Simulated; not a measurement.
# C₃H₈Cl₃NSi: one molecule under many settings

Aim: run C₃H₈Cl₃NSi under a spread of inputs, and see what each costs and gives.

Method: the settings change from run to run; program: unnamed code, Gaussian basis.

## Step 1: The relaxed structure

The structure was relaxed beforehand with PBE0-D4 in a triple-zeta def2 set.

SMILES `CC(C)N[Si](Cl)(Cl)Cl`, 16 atoms, charge 0, spin multiplicity 1.

Atoms are counted from 1 here; the program's logs count them from 0.

Bond lengths: C1–C2 1.520 Å, C1–H9 1.092 Å, C1–H10 1.095 Å, C1–H11 1.091 Å, C2–C3 1.520 Å, C2–N4 1.458 Å, C2–H12 1.097 Å, C3–H13 1.095 Å, C3–H14 1.091 Å, C3–H15 1.092 Å, N4–Si5 1.675 Å, N4–H16 1.008 Å, Si5–Cl6 2.041 Å, Si5–Cl7 2.042 Å, Si5–Cl8 2.033 Å. Angles: C2–C1–H9 111.0°, C2–C1–H10 110.4°, C2–C1–H11 110.7°, H9–C1–H10 107.8°, H9–C1–H11 108.6°, H10–C1–H11 108.2°, C1–C2–C3 112.2°, C1–C2–N4 110.9°, C1–C2–H12 108.1°, C3–C2–N4 110.7°, C3–C2–H12 108.1°, N4–C2–H12 106.6°, C2–C3–H13 110.4°, C2–C3–H14 110.7°, C2–C3–H15 111.0°, H13–C3–H14 108.2°, H13–C3–H15 107.8°, H14–C3–H15 108.7° and more.

As a file:

```xyz
16
charge 0, multiplicity 1
C     1.5251    0.0578   -0.9770
C     0.5311    0.0361    0.1725
C     0.9253   -0.9577    1.2524
N    -0.8177   -0.2349   -0.3114
Si   -2.1124    0.8234   -0.2211
Cl   -2.5330    1.3633    1.7022
Cl   -1.7608    2.5779   -1.2056
Cl   -3.7283   -0.0980   -1.0403
H     2.5299    0.2963   -0.6208
H     1.5664   -0.9215   -1.4641
H     1.2350    0.7979   -1.7246
H     0.5075    1.0360    0.6220
H     0.9431   -1.9742    0.8469
H     0.2127   -0.9331    2.0784
H     1.9212   -0.7365    1.6430
H    -0.9451   -1.1325   -0.7523
```

## Step 2: PBEsol/def2-mTZVP

Contents of in.yaml:

```yaml
crystal:
  periodic: [false, false, false]
  atoms:
    - {symbol: C, position_ang: [1.525099, 0.057756, -0.977034]}
    - {symbol: C, position_ang: [0.531091, 0.036104, 0.172483]}
    - {symbol: C, position_ang: [0.925255, -0.957745, 1.252389]}
    - {symbol: N, position_ang: [-0.817664, -0.234877, -0.311449]}
    - {symbol: Si, position_ang: [-2.112374, 0.823367, -0.221140]}
    - {symbol: Cl, position_ang: [-2.532977, 1.363263, 1.702206]}
    - {symbol: Cl, position_ang: [-1.760828, 2.577903, -1.205577]}
    - {symbol: Cl, position_ang: [-3.728275, -0.098012, -1.040317]}
    - {symbol: H, position_ang: [2.529919, 0.296333, -0.620811]}
    - {symbol: H, position_ang: [1.566379, -0.921548, -1.464113]}
    - {symbol: H, position_ang: [1.235038, 0.797855, -1.724566]}
    - {symbol: H, position_ang: [0.507482, 1.035974, 0.621958]}
    - {symbol: H, position_ang: [0.943095, -1.974244, 0.846873]}
    - {symbol: H, position_ang: [0.212674, -0.933105, 2.078369]}
    - {symbol: H, position_ang: [1.921172, -0.736485, 1.642999]}
    - {symbol: H, position_ang: [-0.945076, -1.132538, -0.752280]}
basis:
  gaussian: {orbitals: def2-mTZVP}
hamiltonian: {xc: {name: PBEsol}}
output: {forces: true}
```

Launch:

```bash
dft run in.yaml --threads 4 --pin off --events-out ev --progress --plain --max-ram 41984MiB --backend cpu
```

What it wrote (excerpt; [...] marks lines left out):

```text
Functional definition: PBEsol
  name "PBEsol"
  cite "Perdew et al., Phys. Rev. Lett. 100, 136406 (2008) doi:10.1103/PhysRevLett.100.136406"
  cite "Perdew, Burke & Ernzerhof, Phys. Rev. Lett. 77, 3865 (1996) doi:10.1103/PhysRevLett.77.3865"
  parent pbesol
[...]
1943 factors; their error is unknown
[...]
mean field -50068.71643297 eV, -1839.9913911167 hartree, gradient 3.2e-5 eV, S^2 0.000000; 0 other end points of the search recorded, 0 dependent functions left out
[...]
reference -50068.71648630 eV, -1839.9913930766 hartree; 49, 49 occupied and 139, 139 virtual orbitals, 1943 factors
Total energy: -50068.71648630 eV, -1839.9913930766 hartree
Atom 0 at     1.525099     0.057756    -0.977034 Å, force    -0.197707     0.007427     0.211412 eV/Å
Atom 1 at     0.531091     0.036104     0.172483 Å, force     0.108628    -0.219742    -0.073893 eV/Å
Atom 2 at     0.925255    -0.957745     1.252389 Å, force    -0.089306     0.194383    -0.195429 eV/Å
Atom 3 at    -0.817664    -0.234877    -0.311449 Å, force     0.223769     0.194986     0.162282 eV/Å
Atom 4 at    -2.112374     0.823367    -0.221140 Å, force    -0.052471     0.071389     0.015151 eV/Å
Atom 5 at    -2.532977     1.363263     1.702206 Å, force    -0.079730     0.105756     0.391325 eV/Å
Atom 6 at    -1.760828     2.577903    -1.205577 Å, force     0.077241     0.355594    -0.200565 eV/Å
Atom 7 at    -3.728275    -0.098012    -1.040317 Å, force    -0.294384    -0.204089    -0.164499 eV/Å
Atom 8 at     2.529919     0.296333    -0.620811 Å, force     0.320101     0.071407     0.100954 eV/Å
Atom 9 at     1.566379    -0.921548    -1.464113 Å, force     0.020533    -0.304398    -0.151673 eV/Å
Atom 10 at     1.235038     0.797855    -1.724566 Å, force    -0.087039     0.228338    -0.240265 eV/Å
Atom 11 at     0.507482     1.035974     0.621958 Å, force     0.012770     0.336874     0.158399 eV/Å
Atom 12 at     0.943095    -1.974244     0.846873 Å, force     0.012135    -0.318114    -0.121948 eV/Å
Atom 13 at     0.212674    -0.933105     2.078369 Å, force    -0.220956     0.000169     0.260616 eV/Å
Atom 14 at     1.921172    -0.736485     1.642999 Å, force     0.313004     0.058960     0.127600 eV/Å
Atom 15 at    -0.945076    -1.132538    -0.752280 Å, force    -0.066588    -0.578940    -0.279469 eV/Å
Dipole moment:     0.505980    -0.364426    -0.020550 e Å
```

Run time: 2.4 s. Hardware: 4 threads of AMD EPYC 7R13, shared host; peak memory 0.34 GiB.

Largest force 0.646 eV/Å, dipole 3.00 D.

## Step 3: wPBEh/cc-pVTZ-DK

Changes to in.yaml since step 2:

```diff
@@ -20,4 +20,4 @@
 basis:
-  gaussian: {orbitals: def2-mTZVP}
-hamiltonian: {xc: {name: PBEsol}}
+  gaussian: {orbitals: cc-pVTZ-DK}
+hamiltonian: {xc: {name: wPBEh}}
 output: {forces: true}
```

Launch:

```bash
dft run in.yaml --threads 4 --pin off --events-out ev --progress --plain --max-ram 41984MiB --backend cuda --devices 0, --max-vram 37GiB
```

What it wrote (excerpt; [...] marks lines left out):

```text
Functional definition: wPBEh
  name "wPBEh"
  cite "Heyd, Scuseria & Ernzerhof, J. Chem. Phys. 118, 8207 (2003) doi:10.1063/1.1564060"
  cite "Krukau, Vydrov, Izmaylov & Scuseria, J. Chem. Phys. 125, 224106 (2006) doi:10.1063/1.2404663"
  cite "Heyd & Scuseria, J. Chem. Phys. 120, 7274 (2004) doi:10.1063/1.1668634"
  cite "Ernzerhof & Perdew, J. Chem. Phys. 109, 3313 (1998) doi:10.1063/1.476928"
  cite "Perdew, Burke & Ernzerhof, Phys. Rev. Lett. 77, 3865 (1996) doi:10.1103/PhysRevLett.77.3865"
  parent pbe
[...]
2383 factors; their error is unknown
135 factors; integrals over basis functions are off by at most 2.7e-7 eV
[...]
mean field -50301.87810215 eV, -1848.5599244164 hartree, gradient 4.3e-5 eV, S^2 0.000000; 0 other end points of the search recorded, 0 dependent functions left out
[...]
Atom 6 at    -1.760828     2.577903    -1.205577 Å, force     0.025244     0.204211    -0.111367 eV/Å
Atom 7 at    -3.728275    -0.098012    -1.040317 Å, force    -0.183049    -0.099003    -0.090699 eV/Å
Atom 8 at     2.529919     0.296333    -0.620811 Å, force    -0.026232    -0.008400    -0.016500 eV/Å
Atom 9 at     1.566379    -0.921548    -1.464113 Å, force     0.002225     0.030989     0.012714 eV/Å
Atom 10 at     1.235038     0.797855    -1.724566 Å, force     0.019045    -0.027107     0.020384 eV/Å
Atom 11 at     0.507482     1.035974     0.621958 Å, force     0.005896    -0.038721    -0.015632 eV/Å
Atom 12 at     0.943095    -1.974244     0.846873 Å, force     0.001314     0.029233     0.016415 eV/Å
Atom 13 at     0.212674    -0.933105     2.078369 Å, force     0.030640    -0.007503    -0.023024 eV/Å
Atom 14 at     1.921172    -0.736485     1.642999 Å, force    -0.028456    -0.012069    -0.007765 eV/Å
Atom 15 at    -0.945076    -1.132538    -0.752280 Å, force    -0.001842     0.032891     0.014149 eV/Å
Dipole moment:     0.468627    -0.341654    -0.020212 e Å
```

It took 3.5 s on 1 × H100 (card shared with other runs) with 4 threads of AMD EPYC 7R13, shared host; peak host memory 1.1 GiB.

Largest force 0.234 eV/Å, dipole 2.79 D.

## Step 4: PBEsol/aug-cc-pVTZ

This run has multiplicity 3, D3(BJ) with three-body dispersion.

Changes to in.yaml since step 3:

```diff
@@ -20,4 +20,5 @@
 basis:
-  gaussian: {orbitals: cc-pVTZ-DK}
-hamiltonian: {xc: {name: wPBEh}}
+  gaussian: {orbitals: aug-cc-pVTZ}
+magnetization: {spin_polarized: true, initial_magnetization: 2}
+hamiltonian: {xc: {name: PBEsol}, dispersion: d3bjatm}
 output: {forces: true}
```

Launched as before.

What it wrote (excerpt; [...] marks lines left out):

```text
Functional definition: PBEsol
  name "PBEsol"
  cite "Perdew et al., Phys. Rev. Lett. 100, 136406 (2008) doi:10.1103/PhysRevLett.100.136406"
  cite "Perdew, Burke & Ernzerhof, Phys. Rev. Lett. 77, 3865 (1996) doi:10.1103/PhysRevLett.77.3865"
  parent pbesol
[...]
2674 factors; their error is unknown
[...]
mean field -50065.12779519 eV, -1839.8595111109 hartree, gradient 3.6e-5 eV, S^2 2.002572; 6 other end points of the search recorded, 0 dependent functions left out
[...]
reference -50065.12787200 eV, -1839.8595139337 hartree; 50, 48 occupied and 518, 520 virtual orbitals, 2674 factors
Total energy: -50065.37228150 eV, -1839.8684958169 hartree
Atom 0 at     1.525099     0.057756    -0.977034 Å, force    -0.120438    -0.396974    -0.556447 eV/Å
Atom 1 at     0.531091     0.036104     0.172483 Å, force    -0.385668     0.378318     0.109983 eV/Å
[...]
Atom 6 at    -1.760828     2.577903    -1.205577 Å, force     0.389271     1.207493    -1.138694 eV/Å
Atom 7 at    -3.728275    -0.098012    -1.040317 Å, force    -0.236017    -0.512288    -0.276723 eV/Å
Atom 8 at     2.529919     0.296333    -0.620811 Å, force     0.229312     0.118415     0.392242 eV/Å
Atom 9 at     1.566379    -0.921548    -1.464113 Å, force     0.009044    -0.220805    -0.136964 eV/Å
Atom 10 at     1.235038     0.797855    -1.724566 Å, force    -0.126743     0.253860    -0.195654 eV/Å
Atom 11 at     0.507482     1.035974     0.621958 Å, force    -0.152702     0.263240     0.071880 eV/Å
Atom 12 at     0.943095    -1.974244     0.846873 Å, force    -0.007012    -0.244939    -0.072587 eV/Å
Atom 13 at     0.212674    -0.933105     2.078369 Å, force    -0.239050     0.054210     0.238703 eV/Å
Atom 14 at     1.921172    -0.736485     1.642999 Å, force     0.346645     0.313015    -0.033129 eV/Å
Atom 15 at    -0.945076    -1.132538    -0.752280 Å, force     0.155217    -2.320815    -0.977299 eV/Å
Dipole moment:     0.675917     0.044521     0.207219 e Å
```

It took 19 s on 1 × H100 (card shared with other runs) with 4 threads of AMD EPYC 7R13, shared host; peak host memory 1.7 GiB.

Largest force 3.020 eV/Å, dipole 3.40 D, ⟨S²⟩ 2.003.

## Step 5: LC-wPBE/def2-TZVPP

Set apart from the defaults: charge -1, multiplicity 2, high accuracy.

Changes to in.yaml since step 4:

```diff
@@ -20,5 +20,7 @@
 basis:
-  gaussian: {orbitals: aug-cc-pVTZ}
-magnetization: {spin_polarized: true, initial_magnetization: 2}
-hamiltonian: {xc: {name: PBEsol}, dispersion: d3bjatm}
+  gaussian: {orbitals: def2-TZVPP}
+total_charge: -1
+magnetization: {spin_polarized: true, initial_magnetization: 1}
+hamiltonian: {xc: {name: LC-wPBE}}
+accuracy: high
 output: {forces: true}
```

Same command.

What it wrote (excerpt; [...] marks lines left out):

```text
Functional definition: LC-wPBE
  name "LC-wPBE"
  cite "Vydrov & Scuseria, J. Chem. Phys. 125, 234109 (2006) doi:10.1063/1.2409292"
  cite "Heyd & Scuseria, J. Chem. Phys. 120, 7274 (2004) doi:10.1063/1.1668634"
  cite "Ernzerhof & Perdew, J. Chem. Phys. 109, 3313 (1998) doi:10.1063/1.476928"
  cite "Perdew, Burke & Ernzerhof, Phys. Rev. Lett. 77, 3865 (1996) doi:10.1103/PhysRevLett.77.3865"
  parent pbe
[...]
6961 factors; integrals over basis functions are off by at most 1.9e-7 eV
1123 factors; integrals over basis functions are off by at most 2.4e-9 eV
[...]
mean field -50168.21363959 eV, -1843.6478460186 hartree, gradient 2.8e-8 eV, S^2 0.754458; 6 other end points of the search recorded, 0 dependent functions left out
[...]
reference -50168.21363960 eV, -1843.6478460186 hartree; 50, 49 occupied and 354, 355 virtual orbitals, 6961 factors
[...]
Atom 6 at    -1.760828     2.577903    -1.205577 Å, force     1.461562     3.178619    -2.360969 eV/Å
Atom 7 at    -3.728275    -0.098012    -1.040317 Å, force    -1.909995    -2.346515    -1.507109 eV/Å
Atom 8 at     2.529919     0.296333    -0.620811 Å, force     0.048363     0.011694    -0.001692 eV/Å
Atom 9 at     1.566379    -0.921548    -1.464113 Å, force    -0.021524     0.042428     0.021710 eV/Å
Atom 10 at     1.235038     0.797855    -1.724566 Å, force    -0.043610    -0.023257     0.080723 eV/Å
Atom 11 at     0.507482     1.035974     0.621958 Å, force    -0.028724    -0.048924    -0.031356 eV/Å
Atom 12 at     0.943095    -1.974244     0.846873 Å, force    -0.017548     0.049049     0.011100 eV/Å
Atom 13 at     0.212674    -0.933105     2.078369 Å, force     0.001501     0.048910    -0.079947 eV/Å
Atom 14 at     1.921172    -0.736485     1.642999 Å, force     0.040711    -0.002424     0.031221 eV/Å
Atom 15 at    -0.945076    -1.132538    -0.752280 Å, force     0.148341    -0.174690    -0.034855 eV/Å
Dipole moment:     1.001103    -0.653440    -0.009458 e Å
```

Run time: 16 s. Hardware: 1 × H100 (card shared with other runs) with 4 threads of AMD EPYC 7R13, shared host; peak host memory 1.7 GiB.

Largest force 4.252 eV/Å, ⟨S²⟩ 0.754.

(Continued in part 2 of 2.)
